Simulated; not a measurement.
# AsH5OSi: trial inputs and their diagnosis

Aim: try 3 inputs for AsH5OSi as typed, read how each ends, and find what has to change.

Program: an electronic-structure code, Gaussian basis. Level of theory: the settings change from run to run. These are calculated values, not measurements.

## 1. The molecule

The geometry comes from an earlier relaxation with PBE0-D4 in a triple-zeta def2 set; it is a stationary point, not always the lowest conformer.

SMILES `O[AsH][SiH3]`, 8 atoms, charge 0, spin multiplicity 1.

Atoms are counted from 1 here; the program's logs count them from 0.

Bond lengths: O1–As2 1.814 Å, O1–H4 0.961 Å, As2–Si3 2.373 Å, As2–H5 1.531 Å, Si3–H6 1.488 Å, Si3–H7 1.485 Å, Si3–H8 1.485 Å. Angles: As2–O1–H4 107.7°, O1–As2–Si3 94.8°, O1–As2–H5 96.7°, Si3–As2–H5 91.6°, As2–Si3–H6 107.7°, As2–Si3–H7 111.5°, As2–Si3–H8 108.8°, H6–Si3–H7 109.9°, H6–Si3–H8 109.1°, H7–Si3–H8 109.7°.

Coordinates:

```
atom    x (Å)    y (Å)    z (Å)
  O1  -1.2276   0.3045  -1.4679
 As2  -0.5279   1.1930  -0.0501
 Si3   0.6265  -0.6921   0.8133
  H4  -2.1013   0.6664  -1.6363
  H5   0.7339   1.6943  -0.7578
  H6   1.6167  -0.1989   1.8091
  H7   1.3212  -1.4443  -0.2617
  H8  -0.3494  -1.5800   1.4955
```

## 2. Try 1

in.yaml

```yaml
crystal:
  periodic: [false, false, false]
  atoms:
    - {symbol: O, position_ang: [-1.235765, 0.276926, -1.533993]}
    - {symbol: As, position_ang: [-0.391446, 1.122302, -0.108826]}
    - {symbol: Si, position_ang: [0.694843, -0.600241, 0.707400]}
    - {symbol: H, position_ang: [-2.358114, 0.448754, -1.569983]}
    - {symbol: H, position_ang: [0.788638, 1.807245, -0.897481]}
    - {symbol: H, position_ang: [1.631132, 0.021809, 1.861860]}
    - {symbol: H, position_ang: [1.252214, -1.443504, -0.221911]}
    - {symbol: H, position_ang: [-0.452132, -1.683486, 1.569276]}
basis:
  gaussian: {orbitals: aug-pcseg-2}
hamiltonian: {xc: {name: wB97}}
relax: {f_tol: 0.0001, max_steps: 1}
output: {forces: true}
```

Launch:

```bash
dft run in.yaml --threads 2 --pin off --events-out ev --progress --plain --max-ram 4352MiB
```

The log of the run:

```text
Functional definition: wB97
  name "wB97"
  cite "Chai & Head-Gordon, J. Chem. Phys. 128, 084106 (2008) doi:10.1063/1.2834918"
  cite "Becke, J. Chem. Phys. 107, 8554 (1997) doi:10.1063/1.475007"
  parameter omega = 0.4/bohr
  parameter cx1 = 1.13116
  parameter cx2 = -2.74915
  parameter cx3 = 12.0900
  parameter cx4 = -5.71642
  parameter css1 = -2.55352
  parameter css2 = 11.8926
  parameter css3 = -26.9452
  parameter css4 = 17.0927
  parameter cos1 = 3.99051
  parameter cos2 = -17.0066
  parameter cos3 = 1.07292
  parameter cos4 = 8.88211
  # The coefficients of nought are those of the uniform gas.
  exchange = spin_sum(e_x_unif_sr(omega)*poly(b97_u_x, 1, cx1, cx2, cx3, cx4)) + exact_x_lr(omega)
  correlation = spin_sum(e_c_pw_same_spin*poly(b97_u_same, 1, css1, css2, css3, css4))
      + integral(e_c_pw_opposite_spin*poly(b97_u_opposite, 1, cos1, cos2, cos3, cos4))
1274 factors; their error is unknown
711 factors; integrals over basis functions are off by at most 3.4e-6 eV
mean field evaluation 1: about -70847.9213 eV, gradient 4.6e1 eV
mean field evaluation 2: about -70844.9129 eV, gradient 6.4e1 eV
mean field evaluation 4: about -70851.8767 eV, gradient 1.2e0 eV
mean field evaluation 8: about -70851.8538 eV, gradient 4.6e-2 eV
mean field evaluation 16: about -70851.8538 eV, gradient 3.7e-5 eV
mean field -70851.85380518 eV, -2603.7576022291 hartree, gradient 3.7e-5 eV, S^2 0.000000; 0 other end points of the search recorded, 0 dependent functions left out
the calculation of the forces begins
reference -70851.85378464 eV, -2603.7576014741 hartree; 30, 30 occupied and 240, 240 virtual orbitals, 1274 factors
relax step   1: F+E_penalty+E_count = -70851.85380518 eV  Δ(F+E_penalty+E_count) = +0.000e0 eV  max|allowed force component| = 5.371e0 eV/Å  Δτ_max = 0.0000 Å  (31 SCF iters, accepted)
Error: geometry relaxation did not converge after 1 steps: max|allowed force component| = 5.37e0 eV/Å (threshold 1.0e-4). Raise `relax.max_steps` over both its present limit and 1, loosen `relax.f_tol`, or start from a geometry closer to equilibrium. Where this run's directory can be resumed (`checkpoint.write`), a resume goes on for up to `relax.max_steps` more
```

Wall time 18 s (2 threads of Arm Neoverse V1, shared host); peak memory 0.78 GiB.

Diagnosis: It stopped unconverged. The relaxation is allowed too few steps for its threshold. The start was also shaken off the relaxed geometry, so there is far to go. Fix: raise relax.max_steps.

## 3. Try 2

in.yaml

```yaml
crystal:
  periodic: [false, false, false]
  atoms:
    - {symbol: O, position_ang: [-1.227589, 0.304535, -1.467876]}
    - {symbol: As, position_ang: [-0.527932, 1.192980, -0.050090]}
    - {symbol: Si, position_ang: [0.626489, -0.692149, 0.813345]}
    - {symbol: H, position_ang: [-2.101280, 0.666429, -1.636278]}
    - {symbol: H, position_ang: [0.733874, 1.694304, -0.757776]}
    - {symbol: H, position_ang: [1.616715, -0.198949, 1.809097]}
    - {symbol: H, position_ang: [1.321170, -1.444253, -0.261749]}
    - {symbol: H, position_ang: [-0.349448, -1.579999, 1.495529]}
basis:
  gaussian: {orbitals: ANO-RCC-VTZP}
hamiltonian: {xc: {name: M06-2X}}
scf: {lower_state_search: light}
```

The command is unchanged.

The log of the run:

```text
Error: YAML parse error: error: line 14 column 19: hamiltonian.xc: no functional is named "M06-2X"; the names, which are not case-sensitive, are SVWN5, SPW92, PBE, PBE0, PBEsol, revPBE, revPBE0, RPBE, rPW86-PBE, HSE06, wPBEh, LC-wPBE, HISS, HF, BLYP, B3LYP, B3LYP5, BHLYP, CAM-B3LYP, r2SCAN, r2SCANh, r2SCAN0, r2SCAN50, B97, wB97, wB97X, wB97X-V, B97M-V, wB97M-V, B2PLYP, B2GP-PLYP, PBE0-DH, PBE-QIDH
  --> <input>:14:19
   |
12 | basis:
13 |   gaussian: {orbitals: ANO-RCC-VTZP}
14 | hamiltonian: {xc: {name: M06-2X}}
   |                   ^ hamiltonian.xc: no functional is named "M06-2X"; the names, which are not case-sensitive, are SVWN5, SPW92, PBE, PBE0, PBEsol, revPBE, revPBE0, RPBE, rPW86-PBE, HSE06, wPBEh, LC-wPBE, HISS, HF, BLYP, B3LYP, B3LYP5, BHLYP, CAM-B3LYP, r2SCAN, r2SCANh, r2SCAN0, r2SCAN50, B97, wB97, wB97X, wB97X-V, B97M-V, wB97M-V, B2PLYP, B2GP-PLYP, PBE0-DH, PBE-QIDH
15 | scf: {lower_state_search: light}
   |
```

It took 0.05 s on 2 threads of Arm Neoverse V1, shared host.

What is wrong: Refused before any calculation. The method's name isn't one that the program takes here. Fix: name a functional that the program knows.

## 4. Try 3

in.yaml

```yaml
crystal:
  periodic: [false, false, false]
  atoms:
    - {symbol: O, position_ang: [-1.227589, 0.304535, -1.467876]}
    - {symbol: As, position_ang: [-0.527932, 1.192980, -0.050090]}
    - {symbol: Si, position_ang: [0.626489, -0.692149, 0.813345]}
    - {symbol: H, position_ang: [-2.101280, 0.666429, -1.636278]}
    - {symbol: H, position_ang: [0.733874, 1.694304, -0.757776]}
    - {symbol: H, position_ang: [1.616715, -0.198949, 1.809097]}
    - {symbol: H, position_ang: [1.321170, -1.444253, -0.261749]}
    - {symbol: H, position_ang: [-0.349448, -1.579999, 1.495529]}
basis:
  gaussian: {orbitals: "6-31G*"}
hamiltonian: {xc: {name: HF}}
correlation: {method: mp2, frozen_orbitals: {O: 9}}
```

Launched as before.

The log of the run:

```text
Functional definition: HF
  name "HF"
  cite "Fock, Z. Phys. 61, 126 (1930) doi:10.1007/BF01340294"
  parent pbe
  exchange = exact_x
  correlation = 0
Error: "frozen_orbitals" has no count for As
```

It took 0.05 s on 2 threads of Arm Neoverse V1, shared host.

**Diagnosis.** Refused before any calculation. Frozen orbitals are typed for one element alone, and the program wants a count for each. To mend it, leave frozen_orbitals out, or give every element a count that its core really has.

## 5. Summary

| try | level | ended | cause | time |
| --- | --- | --- | --- | --- |
| 1 | wB97/aug-pcseg-2 | not converged | the relaxation is allowed too few steps for its threshold | 18 s |
| 2 | M06-2X/ANO-RCC-VTZP | refused | the method's name isn't one that the program takes here | 0.05 s |
| 3 | MP2/6-31G* | refused | frozen orbitals are typed for one element alone, and the program wants a count for each | 0.05 s |

In words: 1 not converged, 2 refused. A refusal costs next to no computing time.
